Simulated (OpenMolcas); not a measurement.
# Pd⁴⁺ among point charges: CASSCF and CASPT2 levels and susceptibility, part 2 of 2

Aim: the splitting of the states of Pd⁴⁺ in the field of 6 point charges, its lowest levels with spin-orbit coupling and its magnetic susceptibility.

OpenMolcas 26.06; ANO-RCC-VTZP, DKH2, active space 6 electrons in 5 orbitals (4d), orbitals: per spin and parity. Surroundings: 6 point charges of -1.7 e arranged as a tetragonal octahedron (D4h), 1.99 Å from the ion, with the axial distance 2.388 Å. Earlier steps stand in the parts before.

### Step 7. CASPT2: IPEA 0.25, imaginary shift 0.1 (closed shells correlated: 4s 4p)

The input, a.inp:

```
>>> COPY JOB001 $Project.JobIph
&CASPT2
Multistate=5 1 2 3 4 5
NoMult
Frozen=8 6
IPEA=0.25
Imaginary=0.1
MaxIter=60
WThr=0.0 0.3 0.05
PrWF=0.5
NoMix
>>> COPY JOB002 $Project.JobIph
&CASPT2
Multistate=45 1 2 3 4 5 6 7 8 9 10 11 12 13 14 15 16 17 18 19 20 21 22
23 24 25 26 27 28 29 30 31 32 33 34 35 36 37 38 39 40 41 42 43 44 45
NoMult
Frozen=8 6
IPEA=0.25
Imaginary=0.1
MaxIter=60
WThr=0.0 0.3 0.05
PrWF=0.5
NoMix
>>> COPY JOB003 $Project.JobIph
&CASPT2
Multistate=50 1 2 3 4 5 6 7 8 9 10 11 12 13 14 15 16 17 18 19 20 21 22
23 24 25 26 27 28 29 30 31 32 33 34 35 36 37 38 39 40 41 42 43 44 45 46
47 48 49 50
NoMult
Frozen=8 6
IPEA=0.25
Imaginary=0.1
MaxIter=60
WThr=0.0 0.3 0.05
PrWF=0.5
NoMix
```

Output:

```text
Orbital specifications:
      -----------------------

      Symmetry species                           1   2
                                                ag  au
      Frozen orbitals                            8   6
      Inactive orbitals                          1   3
      Active orbitals                            5   0
      Secondary orbitals                        22  23
      Deleted orbitals                           0   0
      Number of basis functions                 36  32
Type of calculation                        SS-CASPT2
      Fock operator                              state-specific
      IPEA shift                                 0.25
      Real shift                                 0.00
      Imaginary shift                            0.10
      The input orbitals will be transformed to quasi-canonical
Reference energy:       -5048.4536181492
      E2 (Non-variational):      -0.4072527277
      Shift correction:          -0.0001041631
      E2 (Variational):          -0.4073568908
      Total energy:           -5048.8609750400
      Residual norm:              0.0000001042
      Reference weight:           0.94331
      Contributions to the CASPT2 correlation energy
      Active & Virtual Only:         -0.1130115736
      One Inactive Excited:          -0.2002597187
      Two Inactive Excited:          -0.0939814354
Reference energy:       -5048.4536181492
      E2 (Non-variational):      -0.4072508339
      Shift correction:          -0.0001041535
      E2 (Variational):          -0.4073549874
      Total energy:           -5048.8609731366
      Residual norm:              0.0000001040
      Reference weight:           0.94331
      Contributions to the CASPT2 correlation energy
      Active & Virtual Only:         -0.1130106195
      One Inactive Excited:          -0.2002587801
      Two Inactive Excited:          -0.0939814344
::    CASPT2 Root  1     Total energy:  -5048.86097504
::    CASPT2 Root  2     Total energy:  -5048.86097314
::    CASPT2 Root  3     Total energy:  -5048.85163042
::    CASPT2 Root  4     Total energy:  -5048.84513491
::    CASPT2 Root  5     Total energy:  -5048.82227238
Orbital specifications:
      -----------------------

      Symmetry species                           1   2
                                                ag  au
      Frozen orbitals                            8   6
      Inactive orbitals                          1   3
      Active orbitals                            5   0
      Secondary orbitals                        22  23
      Deleted orbitals                           0   0
      Number of basis functions                 36  32
Type of calculation                        SS-CASPT2
      Fock operator                              state-specific
      IPEA shift                                 0.25
      Real shift                                 0.00
      Imaginary shift                            0.10
      The input orbitals will be transformed to quasi-canonical
Reference energy:       -5048.3681226086
      E2 (Non-variational):      -0.4113928142
      Shift correction:          -0.0001014078
      E2 (Variational):          -0.4114942220
      Total energy:           -5048.7796168307
      Residual norm:              0.0000009282
      Reference weight:           0.94331
      Contributions to the CASPT2 correlation energy
      Active & Virtual Only:         -0.1145383310
      One Inactive Excited:          -0.2031690690
      Two Inactive Excited:          -0.0936854143
Reference energy:       -5048.3681226086
      E2 (Non-variational):      -0.4113928175
      Shift correction:          -0.0001014078
      E2 (Variational):          -0.4114942253
      Total energy:           -5048.7796168340
      Residual norm:              0.0000009282
      Reference weight:           0.94331
      Contributions to the CASPT2 correlation energy
      Active & Virtual Only:         -0.1145383359
      One Inactive Excited:          -0.2031690692
      Two Inactive Excited:          -0.0936854124
::    CASPT2 Root  1     Total energy:  -5048.77961683
::    CASPT2 Root  2     Total energy:  -5048.77961683
::    CASPT2 Root  3     Total energy:  -5048.77817561
::    CASPT2 Root  4     Total energy:  -5048.77252077
::    CASPT2 Root  5     Total energy:  -5048.77260960
::    CASPT2 Root  6     Total energy:  -5048.76952381
::    CASPT2 Root  7     Total energy:  -5048.76952381
::    CASPT2 Root  8     Total energy:  -5048.76661513
::    CASPT2 Root  9     Total energy:  -5048.76661513
::    CASPT2 Root 10     Total energy:  -5048.76343809
::    CASPT2 Root 11     Total energy:  -5048.76010688
::    CASPT2 Root 12     Total energy:  -5048.76082118
::    CASPT2 Root 13     Total energy:  -5048.76082119
::    CASPT2 Root 14     Total energy:  -5048.75598074
::    CASPT2 Root 15     Total energy:  -5048.75330047
::    CASPT2 Root 16     Total energy:  -5048.75158351
::    CASPT2 Root 17     Total energy:  -5048.75158351
::    CASPT2 Root 18     Total energy:  -5048.75195413
::    CASPT2 Root 19     Total energy:  -5048.74613369
::    CASPT2 Root 20     Total energy:  -5048.74613369
::    CASPT2 Root 21     Total energy:  -5048.74441424
::    CASPT2 Root 22     Total energy:  -5048.74441424
::    CASPT2 Root 23     Total energy:  -5048.74320174
::    CASPT2 Root 24     Total energy:  -5048.74365305
::    CASPT2 Root 25     Total energy:  -5048.73244269
::    CASPT2 Root 26     Total energy:  -5048.73410933
::    CASPT2 Root 27     Total energy:  -5048.72732458
::    CASPT2 Root 28     Total energy:  -5048.72714910
::    CASPT2 Root 29     Total energy:  -5048.72388770
::    CASPT2 Root 30     Total energy:  -5048.72388770
Orbital specifications:
      -----------------------

      Symmetry species                           1   2
                                                ag  au
      Frozen orbitals                            8   6
      Inactive orbitals                          1   3
      Active orbitals                            5   0
      Secondary orbitals                        22  23
      Deleted orbitals                           0   0
      Number of basis functions                 36  32
Type of calculation                        SS-CASPT2
      Fock operator                              state-specific
      IPEA shift                                 0.25
      Real shift                                 0.00
      Imaginary shift                            0.10
      The input orbitals will be transformed to quasi-canonical
Reference energy:       -5048.3289793447
      E2 (Non-variational):      -0.4093640249
      Shift correction:          -0.0000978647
      E2 (Variational):          -0.4094618896
      Total energy:           -5048.7384412343
      Residual norm:              0.0000003388
      Reference weight:           0.94430
      Contributions to the CASPT2 correlation energy
      Active & Virtual Only:         -0.1145103813
      One Inactive Excited:          -0.2013613026
      Two Inactive Excited:          -0.0934923411
Reference energy:       -5048.3207290460
      E2 (Non-variational):      -0.4146632584
      Shift correction:          -0.0001036622
      E2 (Variational):          -0.4147669205
      Total energy:           -5048.7354959665
      Residual norm:              0.0000007314
      Reference weight:           0.94260
      Contributions to the CASPT2 correlation energy
      Active & Virtual Only:         -0.1148237635
      One Inactive Excited:          -0.2082167527
      Two Inactive Excited:          -0.0916227421
::    CASPT2 Root  1     Total energy:  -5048.73844123
::    CASPT2 Root  2     Total energy:  -5048.73549597
::    CASPT2 Root  3     Total energy:  -5048.73549597
::    CASPT2 Root  4     Total energy:  -5048.72838458
::    CASPT2 Root  5     Total energy:  -5048.72693278
::    CASPT2 Root  6     Total energy:  -5048.72501384
::    CASPT2 Root  7     Total energy:  -5048.72538622
::    CASPT2 Root  8     Total energy:  -5048.72538623
::    CASPT2 Root  9     Total energy:  -5048.72457739
::    CASPT2 Root 10     Total energy:  -5048.71810876
::    CASPT2 Root 11     Total energy:  -5048.71709260
::    CASPT2 Root 12     Total energy:  -5048.71716876
::    CASPT2 Root 13     Total energy:  -5048.71716878
::    CASPT2 Root 14     Total energy:  -5048.70884440
::    CASPT2 Root 15     Total energy:  -5048.70543308
::    CASPT2 Root 16     Total energy:  -5048.69819157
::    CASPT2 Root 17     Total energy:  -5048.69819157
::    CASPT2 Root 18     Total energy:  -5048.70085088
::    CASPT2 Root 19     Total energy:  -5048.70917995
::    CASPT2 Root 20     Total energy:  -5048.69822019
::    CASPT2 Root 21     Total energy:  -5048.69873947
::    CASPT2 Root 22     Total energy:  -5048.69873947
::    CASPT2 Root 23     Total energy:  -5048.69667392
::    CASPT2 Root 24     Total energy:  -5048.68619123
::    CASPT2 Root 25     Total energy:  -5048.69138908
::    CASPT2 Root 26     Total energy:  -5048.69138907
::    CASPT2 Root 27     Total energy:  -5048.68624127
::    CASPT2 Root 28     Total energy:  -5048.67568744
::    CASPT2 Root 29     Total energy:  -5048.67568744
::    CASPT2 Root 30     Total energy:  -5048.66932694
```

This run took 22 s in all on 1 thread of Intel Xeon Platinum 8488C (Sapphire Rapids), shared host.

SS-CASPT2: lowest energy less the reference's lowest, -0.4074 hartree; reference weights 0.931 to 0.944.

Spin-free states, with their symmetry labels:

| state | degeneracy | E (cm-1) | free-ion L (%) |
| --- | --- | --- | --- |
| 5E | 2 | 0 | D (100) |
| 5A1 | 1 | 2051 | D (100) |
| 5B2 | 1 | 3476 | D (100) |
| 5B1 | 1 | 8494 | D (100) |
| 3E | 2 | 17856 | H (64) |
| 3B2 | 1 | 18172 | H (51) |
| 3A2 | 1 | 19394 | H (52) |
| 3A2 | 1 | 19413 | H (77) |
| 3E | 2 | 20071 | H (83) |
| 3E | 2 | 20709 | H (71) |
| 3B1 | 1 | 21407 | H (65) |
| 3E | 2 | 21981 | P (42) |
| 3A1 | 1 | 22138 | H (93) |
| 3B2 | 1 | 23043 | H (46) |
| 3A2 | 1 | 23632 | P (64) |
| 3B1 | 1 | 23927 | F (76) |
| 3E | 2 | 24008 | F (34) |
| 3E | 2 | 25205 | F (51) |
| 3E | 2 | 25582 | G (56) |
| 3B2 | 1 | 25749 | F (52) |
| 3A1 | 1 | 25848 | G (99) |
| 1A1 | 1 | 26893 | I (51) |
| 1E | 2 | 27539 | I (66) |
| 3A1 | 1 | 27844 | G (83) |

With spin-orbit coupling:

```json
{"E (cm-1)": "0", "Degeneracy": "1", "Label": "B2", "2S+1": "5", "g": ""}
{"E (cm-1)": "83", "Degeneracy": "2", "Label": "E", "2S+1": "5", "g": "0.00 0.00 2.17"}
{"E (cm-1)": "87", "Degeneracy": "1", "Label": "B1", "2S+1": "5", "g": ""}
{"E (cm-1)": "160", "Degeneracy": "2", "Label": "E", "2S+1": "5", "g": "0.00 0.00 4.98"}
{"E (cm-1)": "170", "Degeneracy": "1", "Label": "A1", "2S+1": "5", "g": ""}
{"E (cm-1)": "1600", "Degeneracy": "1", "Label": "A2", "2S+1": "5", "g": ""}
{"E (cm-1)": "1830", "Degeneracy": "2", "Label": "E", "2S+1": "5", "g": "0.00 0.00 5.09"}
{"E (cm-1)": "3590", "Degeneracy": "1", "Label": "B2", "2S+1": "5", "g": ""}
{"E (cm-1)": "3630", "Degeneracy": "1", "Label": "B1", "2S+1": "5", "g": ""}
{"E (cm-1)": "3840", "Degeneracy": "1", "Label": "A1", "2S+1": "5", "g": ""}
{"E (cm-1)": "3930", "Degeneracy": "1", "Label": "A2", "2S+1": "5", "g": ""}
{"E (cm-1)": "4100", "Degeneracy": "2", "Label": "E", "2S+1": "5", "g": "0.00 0.00 3.53"}
{"E (cm-1)": "4300", "Degeneracy": "1", "Label": "A1", "2S+1": "5", "g": ""}
{"E (cm-1)": "4730", "Degeneracy": "2", "Label": "E", "2S+1": "5", "g": "0.00 0.00 4.81"}
{"E (cm-1)": "4930", "Degeneracy": "1", "Label": "B2", "2S+1": "5", "g": ""}
{"E (cm-1)": "9730", "Degeneracy": "1", "Label": "B1", "2S+1": "5", "g": ""}
{"E (cm-1)": "9830", "Degeneracy": "2", "Label": "E", "2S+1": "5", "g": "0.00 0.00 2.62"}
{"E (cm-1)": "10070", "Degeneracy": "1", "Label": "A1", "2S+1": "5", "g": ""}
{"E (cm-1)": "10100", "Degeneracy": "1", "Label": "A2", "2S+1": "5", "g": ""}
{"E (cm-1)": "17180", "Degeneracy": "1", "Label": "B1", "2S+1": "3", "g": ""}
{"E (cm-1)": "17440", "Degeneracy": "2", "Label": "E", "2S+1": "3", "g": "0.00 0.00 0.41"}
{"E (cm-1)": "17640", "Degeneracy": "1", "Label": "A1", "2S+1": "3", "g": ""}
{"E (cm-1)": "18070", "Degeneracy": "1", "Label": "B2", "2S+1": "3", "g": ""}
{"E (cm-1)": "19040", "Degeneracy": "1", "Label": "B1", "2S+1": "3", "g": ""}
```

Powder χT (cm³ K/mol): 0.17 at 2 K, 0.42 at 5 K, 0.84 at 10 K, 1.67 at 20 K, 3.53 at 50 K, 4.49 at 100 K, 4.72 at 150 K, 4.81 at 200 K, 4.85 at 250 K, 4.87 at 300 K.

### Step 8. The methods side by side

A. CASSCF
B. SS-CASPT2, IPEA 0.25, imaginary shift 0.1 (closed shells correlated: 4s 4p)

| method | ground state | first state of that spin (cm-1) | first gap with spin-orbit (cm-1) | χT at 300 K |
| --- | --- | --- | --- | --- |
| A | 5E | 5A1 1849 | 70.9 | 4.95 |
| B | 5E | 5A1 2051 | 83.1 | 4.87 |

### Step 9. Results

What follows sums up all 2 parts.

```
                                            quantity                                                                        value
                                              method  SS-CASPT2, IPEA 0.25, imaginary shift 0.1 (closed shells correlated: 4s 4p)
                              spin-free ground state                                               5E, 2-fold in its orbital part
first state of the same spin within the active space                                                             5A1 at 2050 cm⁻¹
                                        lowest level                                                                    1-fold B2
                                          next level                                                                    83.1 cm⁻¹
                                         χT at 300 K                                                               4.87 cm³ K/mol
                           effective moment at 300 K                                                                      6.24 μB
```

Cost by method:

| method | time of its own steps | time with the reference |
| --- | --- | --- |
| A. CASSCF | 39 s | 39 s |
| B. SS-CASPT2, IPEA 0.25, imaginary shift 0.1, +4s 4p | 22 s | 61 s |

Times are of one thread on a shared host.

The spin-free ground state (5E) comes to 100 % from free-ion D terms and keeps the highest spin of the shell. χT at 300 K is 4.87, against 3.01 cm³ K/mol for the spin alone, so orbital moment adds to it. An active space of the d shell alone favours high spin; real ions in strong fields can be low spin. The field of point charges can differ much from that of real complexes. With metal d orbitals alone active, the gaps between spin states are rough; where two lie within a few thousand cm-1, their order is open. Point charges carry no covalency, so the field is a model and not that of real ligands.
